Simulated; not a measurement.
**Zn: a listed cell, distorted in several ways**

A set of self-consistent runs on Zn under further strains and shifts, swapped elements, distortions that keep the symmetry, to map its energy surface near the listed cell.

Program: an electronic-structure code. Level of theory: DFT PBE, scalar-relativistic, plane waves, PAW. These are calculated values, not measurements.

**1. The starting structure**

The structure is cubic, space group Im-3m (No. 229). Conventional cell: a = 3.138 Å, b = 3.138 Å, c = 3.138 Å, α = 90.00°, β = 90.00°, γ = 90.00°. Zn (site symmetry m-3m) is surrounded by 8 Zn at 2.72 Å.

Coordinates:

```
Zn
1.0
    -1.56904    1.56904    1.56904
     1.56904   -1.56904    1.56904
     1.56904    1.56904   -1.56904
Zn
1
Direct
  0.00000 0.00000 0.00000
```

The structure comes from the Materials Project (structure only).

**2. One element swapped, cell strained: Zn → Mg, first probe**

The change: Mg takes all sites of Zn, and lengths are scaled by 1.093 as a first guess of the size; strain xx, yy, zz, yz, xz, xy = +0.6, +0.6, +0.6, +0.0, +0.0, +0.0 %.

input.yaml reads:

```yaml
crystal:
  lattice:
    - [-1.7253453662, 1.7253453662, 1.7253453662]
    - [1.7253453662, -1.7253453662, 1.7253453662]
    - [1.7253453662, 1.7253453662, -1.7253453662]
  atoms:
    - { symbol: Mg, position: [0.0, 0.0, 0.0] }
basis:
  ecutwfc: 420
kpoints:
  mp_grid: { grid: [8, 8, 8] }
hamiltonian:
  xc: pbe
scf:
  occupations: { method: gaussian, width: 0.1 }
output:
  forces: true
  stress: true
  eigenvalues: true
```

Command:

```sh
> dft run input.yaml --threads 1 --pin off --max-ram 1331MiB --backend cpu --events-out ev --progress --plain --runs-dir out
```

What it wrote, shortened:

```text
Warning: RAYON_NUM_THREADS=1 ignored (pool sized by the plan → 1); use --threads N
[...]
Pseudopotentials: kind: paw
Pseudopotential: Mg, paw, valence charge 10, recommended cutoff 420 eV (normal), Mg.paw
Functional definition: PBE
[...]
Crystal: 1 atoms, lattice volume = 20.544 Å³
Basis set: ecut = 420 eV, 381 PW (Γ), exchange–correlation on 40×40×40 points (8 copies of the dense FFT grid, shifted against one another)
Bands: 9, of which v1, the nominal top of the filled ones, is band 5 counted from 1 (4 counted from 0)
Symmetry: 48 space group operations
Space group: Im-3m (ITA 229), of the structure as read, at distance tolerance 2.7e-5 Å
k-points: 29 of 512
[...]
SCF iter   1: F=—  HF=-1923.737401 eV  |F-HF|=—  |Δ(HF+E_count)|=         —  Δρ=4.05e-4  dr2=2.71e-5  ethr=1.77e-3  ⟨swp⟩=5.4  Hψ=1824  notcnv=0
[...]
SCF iter   6: F=-1923.737446 eV  HF=-1923.737446 eV  |F-HF|=1.86e-11  |Δ(HF+E_count)|=  1.73e-10  Δρ=3.46e-7  dr2=5.75e-12  ethr=1.00e-12  ⟨swp⟩=1.3  Hψ=816  notcnv=0
[...]
SCF converged after 6 iterations
Free energy (F): -1923.737446 eV
[...]
E sigma→0 (E₀):  -1923.736147 eV
Entropy (-TS):   -0.002598 eV (-2.598 meV/atom)
Fermi energy:    6.489947 eV
[...]
--- Forces (eV/Å), atoms counted from 1 ---
  atom   1  Mg     0.00000000     0.00000000    -0.00000000
[...]
--- Stress (GPa, compression-positive) ---
        4.606663       0.000000       0.000000
       -0.000000       4.606663      -0.000000
       -0.000000       0.000000       4.606663
  P = ⅓ Tr σ = 4.6067 GPa (46.067 kbar)
--- Band table (eV; the first three rows and the last of 29) ---
  k-point 0: bands = ["-69.2748", "-36.0015", "-36.0015", "-36.0015", "-0.8093", "20.3968", "20.3968", "20.3968", "22.5309"]
[...]
```

Run time: 1.2 s. Hardware: 1 thread of an x86-64 CPU, shared host; peak memory 0.27 GiB.

**3. Substitution of an element, cell strained: Zn → Mg**

Changes to input.yaml since step 2:

```diff
@@ -10,3 +10,3 @@
 kpoints:
-  mp_grid: { grid: [8, 8, 8] }
+  mp_grid: { grid: [18, 18, 18] }
 hamiltonian:
```

Command:

```sh
> dft run input.yaml --threads 1 --pin off --max-ram 1331MiB --backend cpu --events-out ev --progress --plain --runs-dir out
```

What it wrote, shortened:

```text
Warning: RAYON_NUM_THREADS=1 ignored (pool sized by the plan → 1); use --threads N
[...]
[... 3 set-up lines as earlier in the session ...]
[...]
Crystal: 1 atoms, lattice volume = 20.544 Å³
Basis set: ecut = 420 eV, 381 PW (Γ), exchange–correlation on 40×40×40 points (8 copies of the dense FFT grid, shifted against one another)
Bands: 9, of which v1, the nominal top of the filled ones, is band 5 counted from 1 (4 counted from 0)
[... 2 set-up lines as earlier in the session ...]
k-points: 195 of 5832
[...]
SCF iter   1: F=—  HF=-1923.742247 eV  |F-HF|=—  |Δ(HF+E_count)|=         —  Δρ=2.69e-4  dr2=3.23e-6  ethr=1.77e-3  ⟨swp⟩=5.4  Hψ=12262  notcnv=0
[...]
SCF iter   6: F=-1923.742314 eV  HF=-1923.742314 eV  |F-HF|=3.21e-11  |Δ(HF+E_count)|=  4.50e-11  Δρ=4.53e-7  dr2=1.03e-11  ethr=1.00e-12  ⟨swp⟩=1.1  Hψ=5392  notcnv=0
[...]
SCF converged after 6 iterations
Free energy (F): -1923.742314 eV
[...]
E sigma→0 (E₀):  -1923.741291 eV
Entropy (-TS):   -0.002046 eV (-2.046 meV/atom)
Fermi energy:    6.637882 eV
[...]
--- Forces (eV/Å), atoms counted from 1 ---
  atom   1  Mg     0.00000000     0.00000000    -0.00000000
[...]
--- Stress (GPa, compression-positive) ---
        4.828043      -0.000000      -0.000000
        0.000000       4.828043      -0.000000
        0.000000      -0.000000       4.828043
  P = ⅓ Tr σ = 4.8280 GPa (48.280 kbar)
--- Band table (eV; the first three rows and the last of 195) ---
  k-point 0: bands = ["-69.2654", "-35.9925", "-35.9925", "-35.9925", "-0.8092", "20.3968", "20.3968", "20.3968", "22.5318"]
[...]
```

Wall time 4.2 s (1 thread of an x86-64 CPU, shared host); peak memory 0.31 GiB.

**4. A further run, with the input changed**

Changes to input.yaml since step 3:

```diff
@@ -6,3 +6,3 @@
   atoms:
-    - { symbol: Mg, position: [0.0, 0.0, 0.0] }
+    - { symbol: Xx, position: [0.0, 0.0, 0.0] }
 basis:
@@ -15,5 +15,6 @@
   occupations: { method: gaussian, width: 0.1 }
+  max_iter: 50
 output:
   forces: true
+  eigenvalues: true
   stress: true
-  eigenvalues: true
```

Command:

```sh
> dft run input.yaml --threads 1 --pin off --max-ram 1331MiB --backend cpu --events-out ev --progress --plain --runs-dir out
```

What it wrote:

```text
Error: YAML parse error: error: line 7 column 17: `Xx` is not an element symbol (H … Og, case-exact)
 --> <input>:7:17
  |
5 |     - [1.7253453662, 1.7253453662, -1.7253453662]
6 |   atoms:
7 |     - { symbol: Xx, position: [0.0, 0.0, 0.0] }
  |                 ^ `Xx` is not an element symbol (H … Og, case-exact)
8 | basis:
9 |   ecutwfc: 420
  |
```

Wall time 0.02 s (1 thread, shared host); peak memory 0.05 GiB.

**5. Diagnosis**

The program refused the input before any cycle. The line that matters: «line 7 column 17: `Xx` is not an element symbol (H … Og, case-exact)»

The element symbol can't be resolved, so no basis or potential can be found for that atom.

Fix: write the element's symbol correctly.

**6. A change within the space group**

What differs from the listed cell: strain xx, yy, zz, yz, xz, xy = -2.8, -2.8, -2.8, +0.0, +0.0, +0.0 %.

input.yaml reads:

```yaml
crystal:
  lattice:
    - [-1.5244763492, 1.5244763492, 1.5244763492]
    - [1.5244763492, -1.5244763492, 1.5244763492]
    - [1.5244763492, 1.5244763492, -1.5244763492]
  atoms:
    - { symbol: Zn, position: [0.0, 0.0, 0.0] }
basis:
  ecutwfc: 420
kpoints:
  mp_grid: { grid: [18, 18, 18] }
hamiltonian:
  xc: pbe
scf:
  occupations: { method: gaussian, width: 0.1 }
output:
  forces: true
  stress: true
  eigenvalues: true
```

Command:

```sh
> dft run input.yaml --threads 1 --pin off --max-ram 1331MiB --backend cpu --events-out ev --progress --plain --runs-dir out
```

What it wrote, shortened:

```text
Warning: RAYON_NUM_THREADS=1 ignored (pool sized by the plan → 1); use --threads N
[...]
[... 1 set-up line as earlier in the session ...]
Pseudopotential: Zn, paw, valence charge 12, recommended cutoff 420 eV (normal), Zn.paw
[... 1 set-up line as earlier in the session ...]
[...]
Crystal: 1 atoms, lattice volume = 14.172 Å³
Basis set: ecut = 420 eV, 249 PW (Γ), exchange–correlation on 36×36×36 points (8 copies of the dense FFT grid, shifted against one another)
Bands: 10, of which v1, the nominal top of the filled ones, is band 6 counted from 1 (5 counted from 0)
[... 1 set-up line as earlier in the session ...]
Space group: Im-3m (ITA 229), of the structure as read, at distance tolerance 2.4e-5 Å
k-points: 195 of 5832
[...]
SCF iter   1: F=—  HF=-3318.921923 eV  |F-HF|=—  |Δ(HF+E_count)|=         —  Δρ=2.36e-3  dr2=4.56e-4  ethr=1.77e-3  ⟨swp⟩=4.8  Hψ=12504  notcnv=0
[...]
SCF iter   6: F=-3318.921927 eV  HF=-3318.921927 eV  |F-HF|=8.78e-9  |Δ(HF+E_count)|=   3.18e-8  Δρ=8.94e-6  dr2=6.06e-9  ethr=6.55e-10  ⟨swp⟩=3.0  Hψ=7788  notcnv=0
[...]
SCF converged after 6 iterations
Free energy (F): -3318.921927 eV
[...]
E sigma→0 (E₀):  -3318.921113 eV
Entropy (-TS):   -0.001628 eV (-1.628 meV/atom)
Fermi energy:    12.311067 eV
[...]
--- Forces (eV/Å), atoms counted from 1 ---
  atom   1  Zn     0.00000000    -0.00000000     0.00000000
[...]
--- Stress (GPa, compression-positive) ---
        6.654571       0.000000       0.000000
       -0.000000       6.654571      -0.000000
        0.000000      -0.000000       6.654571
  P = ⅓ Tr σ = 6.6546 GPa (66.546 kbar)
--- Band table (eV; the first three rows and the last of 195) ---
  k-point 0: bands = ["1.1906", "4.2655", "4.2655", "4.2655", "4.8460", "4.8460", "32.6666", "32.6666", "32.6666", "33.2907"]
[...]
```

It took 3.6 s on 1 thread of an x86-64 CPU, shared host; peak memory 0.32 GiB.

**7. A further run, with the input changed**

Changes to input.yaml since step 6:

```diff
@@ -6,3 +6,3 @@
   atoms:
-    - { symbol: Zn, position: [0.0, 0.0, 0.0] }
+    - { symbol: Zn, position: [0.0, 0.0, 0.0], spin: 2.0 }
 basis:
@@ -15,5 +15,6 @@
   occupations: { method: gaussian, width: 0.1 }
+  max_iter: 60
 output:
   forces: true
+  eigenvalues: true
   stress: true
-  eigenvalues: true
```

Command:

```sh
> dft run input.yaml --threads 1 --pin off --max-ram 1331MiB --backend cpu --events-out ev --progress --plain --runs-dir out
```

What it wrote:

```text
Error: inconsistent input (magnetization.spin_polarized): false but per-atom `spin:`, `per_species`, `initial_magnetization`, `magnetic_field`, or `spin_locking` is set
```

Run time: 0.02 s. Hardware: 1 thread, shared host; peak memory 0.05 GiB.

**8. Diagnosis**

The program refused the input before any cycle. Its message: «inconsistent input (magnetization.spin_polarized): false but per-atom `spin:`, `per_species`, `initial_magnetization`, `magnetic_field`, or `spin_locking` is set»

Moments need two spin channels, and the input asks for one.

The cure: switch spin polarisation on, or remove the moments.

**9. A distortion that keeps the symmetry**

The change: strain xx, yy, zz, yz, xz, xy = -3.0, -3.0, -3.0, +0.0, +0.0, +0.0 %.

input.yaml reads:

```yaml
crystal:
  lattice:
    - [-1.5214481078, 1.5214481078, 1.5214481078]
    - [1.5214481078, -1.5214481078, 1.5214481078]
    - [1.5214481078, 1.5214481078, -1.5214481078]
  atoms:
    - { symbol: Zn, position: [0.0, 0.0, 0.0] }
basis:
  ecutwfc: 420
kpoints:
  mp_grid: { grid: [18, 18, 18] }
hamiltonian:
  xc: pbe
scf:
  occupations: { method: gaussian, width: 0.1 }
output:
  forces: true
  stress: true
  eigenvalues: true
```

Command:

```sh
> dft run input.yaml --threads 1 --pin off --max-ram 1331MiB --backend cpu --events-out ev --progress --plain --runs-dir out
```

What it wrote, shortened:

```text
Warning: RAYON_NUM_THREADS=1 ignored (pool sized by the plan → 1); use --threads N
[...]
[... 3 set-up lines as earlier in the session ...]
[...]
Crystal: 1 atoms, lattice volume = 14.087 Å³
Basis set: ecut = 420 eV, 249 PW (Γ), exchange–correlation on 36×36×36 points (8 copies of the dense FFT grid, shifted against one another)
Bands: 10, of which v1, the nominal top of the filled ones, is band 6 counted from 1 (5 counted from 0)
[... 2 set-up lines as earlier in the session ...]
k-points: 195 of 5832
[...]
SCF iter   1: F=—  HF=-3318.918286 eV  |F-HF|=—  |Δ(HF+E_count)|=         —  Δρ=2.42e-3  dr2=4.74e-4  ethr=1.77e-3  ⟨swp⟩=4.8  Hψ=12517  notcnv=0
[...]
SCF iter   6: F=-3318.918271 eV  HF=-3318.918271 eV  |F-HF|=1.02e-8  |Δ(HF+E_count)|=   3.51e-8  Δρ=9.82e-6  dr2=7.37e-9  ethr=7.57e-10  ⟨swp⟩=2.9  Hψ=7789  notcnv=0
[...]
SCF converged after 6 iterations
Free energy (F): -3318.918271 eV
[...]
E sigma→0 (E₀):  -3318.917430 eV
Entropy (-TS):   -0.001680 eV (-1.680 meV/atom)
Fermi energy:    12.414272 eV
[...]
--- Forces (eV/Å), atoms counted from 1 ---
  atom   1  Zn     0.00000000    -0.00000000    -0.00000000
[...]
--- Stress (GPa, compression-positive) ---
        7.252096       0.000000      -0.000000
        0.000000       7.252096      -0.000000
        0.000000       0.000000       7.252096
  P = ⅓ Tr σ = 7.2521 GPa (72.521 kbar)
--- Band table (eV; the first three rows and the last of 195) ---
  k-point 0: bands = ["1.2366", "4.3442", "4.3442", "4.3442", "4.9308", "4.9308", "32.8699", "32.8699", "32.8699", "33.4359"]
[...]
```

Run time: 3.9 s. Hardware: 1 thread of an x86-64 CPU, shared host; peak memory 0.32 GiB.

**10. A change within a subgroup**

Against the listed cell: strain xx, yy, zz, yz, xz, xy = +1.1, +1.1, +1.1, -6.0, +6.0, -6.0 %.

input.yaml reads:

```yaml
crystal:
  lattice:
    - [-1.5862022648, 1.5862022648, 1.3979178248]
    - [1.7744867048, -1.7744867048, 1.7744867048]
    - [1.3979178248, 1.5862022648, -1.5862022648]
  atoms:
    - { symbol: Zn, position: [0.0, 0.0, 0.0] }
basis:
  ecutwfc: 420
kpoints:
  mp_grid: { grid: [18, 18, 18] }
hamiltonian:
  xc: pbe
scf:
  occupations: { method: gaussian, width: 0.1 }
output:
  forces: true
  stress: true
  eigenvalues: true
  populations: true
```

Command:

```sh
> dft run input.yaml --threads 1 --pin off --max-ram 1331MiB --backend cpu --events-out ev --progress --plain --runs-dir out
```

What it wrote, shortened:

```text
Warning: RAYON_NUM_THREADS=1 ignored (pool sized by the plan → 1); use --threads N
[...]
[... 3 set-up lines as earlier in the session ...]
[...]
Crystal: 1 atoms, lattice volume = 15.802 Å³
Basis set: ecut = 420 eV, 315 PW (Γ), exchange–correlation on 36×48×36 points (8 copies of the dense FFT grid, shifted against one another)
Bands: 10, of which v1, the nominal top of the filled ones, is band 6 counted from 1 (5 counted from 0)
Symmetry: 12 space group operations
Space group: R-3m (ITA 166), of the structure as read, at distance tolerance 2.5e-5 Å
k-points: 580 of 5832
[...]
SCF iter   1: F=—  HF=-3318.940767 eV  |F-HF|=—  |Δ(HF+E_count)|=         —  Δρ=2.64e-3  dr2=6.14e-4  ethr=1.77e-3  ⟨swp⟩=5.0  Hψ=37544  notcnv=0
[...]
SCF iter   6: F=-3318.940342 eV  HF=-3318.940342 eV  |F-HF|=2.78e-10  |Δ(HF+E_count)|=   1.52e-9  Δρ=1.52e-6  dr2=2.22e-10  ethr=2.36e-11  ⟨swp⟩=2.4  Hψ=21495  notcnv=0
[...]
SCF converged after 6 iterations
Free energy (F): -3318.940342 eV
[...]
E sigma→0 (E₀):  -3318.939574 eV
Entropy (-TS):   -0.001535 eV (-1.535 meV/atom)
Fermi energy:    10.440050 eV
[...]
--- Forces (eV/Å), atoms counted from 1 ---
  atom   1  Zn    -0.00000000     0.00000000    -0.00000000
[...]
--- Stress (GPa, compression-positive) ---
       -0.146106       1.145826      -1.145826
        1.145826      -0.146106       1.145826
       -1.145826       1.145826      -0.146106
  P = ⅓ Tr σ = -0.1461 GPa (-1.461 kbar)
--- Band table (eV; the first three rows and the last of 580) ---
  k-point 0: bands = ["0.3928", "2.6256", "2.6256", "3.1573", "3.3911", "3.3911", "26.2943", "27.2006", "27.2006", "29.6599"]
[...]
--- Löwdin populations: 1 site ---
  site symbol       q [e]
     0     Zn     11.4918
  spilling = 0.042350 (of n_electrons = 12.000000)
```

It took 14 s on 1 thread of an x86-64 CPU, shared host; peak memory 0.39 GiB.

Site by site:

| atom | Löwdin electrons |
| --- | --- |
| Zn1 | 11.49 |

The Löwdin counts miss 0.51 of the 12 electrons, which the atomic orbitals do not span, so they are no charges.

**11. Changed: occupations.width 0.15, eigensolver.kind davidson**

Changes to input.yaml since step 10:

```diff
@@ -14,7 +14,7 @@
 scf:
-  occupations: { method: gaussian, width: 0.1 }
+  occupations: { method: gaussian, width: 0.15 }
+  eigensolver: { kind: davidson }
 output:
   forces: true
+  eigenvalues: true
   stress: true
-  eigenvalues: true
-  populations: true
```

Command:

```sh
> dft run input.yaml --threads 1 --pin off --max-ram 1331MiB --backend cpu --events-out ev --progress --plain --runs-dir out
```

What it wrote, shortened:

```text
Warning: RAYON_NUM_THREADS=1 ignored (pool sized by the plan → 1); use --threads N
[...]
[... 3 set-up lines as earlier in the session ...]
[...]
Crystal: 1 atoms, lattice volume = 15.802 Å³
Basis set: ecut = 420 eV, 315 PW (Γ), exchange–correlation on 36×48×36 points (8 copies of the dense FFT grid, shifted against one another)
Bands: 10, of which v1, the nominal top of the filled ones, is band 6 counted from 1 (5 counted from 0)
[... 2 set-up lines as earlier in the session ...]
k-points: 580 of 5832
[...]
SCF iter   1: F=—  HF=-3318.941234 eV  |F-HF|=—  |Δ(HF+E_count)|=         —  Δρ=1.17e-3  dr2=1.14e-4  ethr=1.77e-3  ⟨swp⟩=9.9  Hψ=29610  notcnv=4
[...]
SCF iter   6: F=-3318.941285 eV  HF=-3318.941285 eV  |F-HF|=2.41e-11  |Δ(HF+E_count)|=   5.48e-9  Δρ=1.06e-6  dr2=7.67e-11  ethr=1.08e-11  ⟨swp⟩=4.0  Hψ=15517  notcnv=0
the search or the solves at the SCF's close seem to have found levels that the self-consistency loop had missed (the run counts 1). By its estimate they hold under 1e-12 electrons; where the run keeps them, the occupations were computed again with them
[...]
SCF converged after 6 iterations
Free energy (F): -3318.941285 eV
[...]
E sigma→0 (E₀):  -3318.939613 eV
Entropy (-TS):   -0.003344 eV (-3.344 meV/atom)
Fermi energy:    10.442601 eV
[...]
--- Forces (eV/Å), atoms counted from 1 ---
  atom   1  Zn     0.00000000    -0.00000000     0.00000000
[...]
--- Stress (GPa, compression-positive) ---
       -0.143048       1.101338      -1.101338
        1.101338      -0.143048       1.101338
       -1.101338       1.101338      -0.143048
  P = ⅓ Tr σ = -0.1430 GPa (-1.430 kbar)
--- Band table (eV; the first three rows and the last of 580) ---
  k-point 0: bands = ["0.3928", "2.6255", "2.6255", "3.1574", "3.3911", "3.3911", "26.2943", "27.2005", "27.2005", "29.6598"]
[...]
```

Wall time 16 s (1 thread of an x86-64 CPU, shared host); peak memory 0.36 GiB.

| run | ending | energy change | pressure (GPa) | gap (eV) | force (eV/Å) | cycles | time |
| --- | --- | --- | --- | --- | --- | --- | --- |
| step 10 | converged | 0 | -0.1 | 0.00 | 0.00 | 6 | 14 s |
| variant | converged | 0.0 meV/atom (σ→0) | -0.1 | 0.00 | 0.00 | 6 | 16 s |

Changing the smearing and solver hardly moves the energy: 0.0 meV/atom.

**12. Results**

| step | case | energy (meV/atom) | pressure (GPa) | largest force (eV/Å) | gap on the mesh (eV) |
| --- | --- | --- | --- | --- | --- |
| 3 | substitution of an element, cell strained: Zn → Mg | n/a | 4.8 | 0.00 | 0.00 |
| 6 | a change within the space group | +0.0 | 6.7 | 0.00 | 0.00 |
| 9 | a distortion that keeps the symmetry | +3.7 | 7.3 | 0.00 | 0.00 |
| 10 | a change within a subgroup | -18.5 | -0.1 | 0.00 | 0.00 |

Energies are counted from step 6, with the smearing taken to zero. Other atoms or functionals have another zero of energy (n/a). A gap of 0.00 means none on the mesh at this level.

In words: The distorted cells of the listed formula and level show no gap on the mesh.
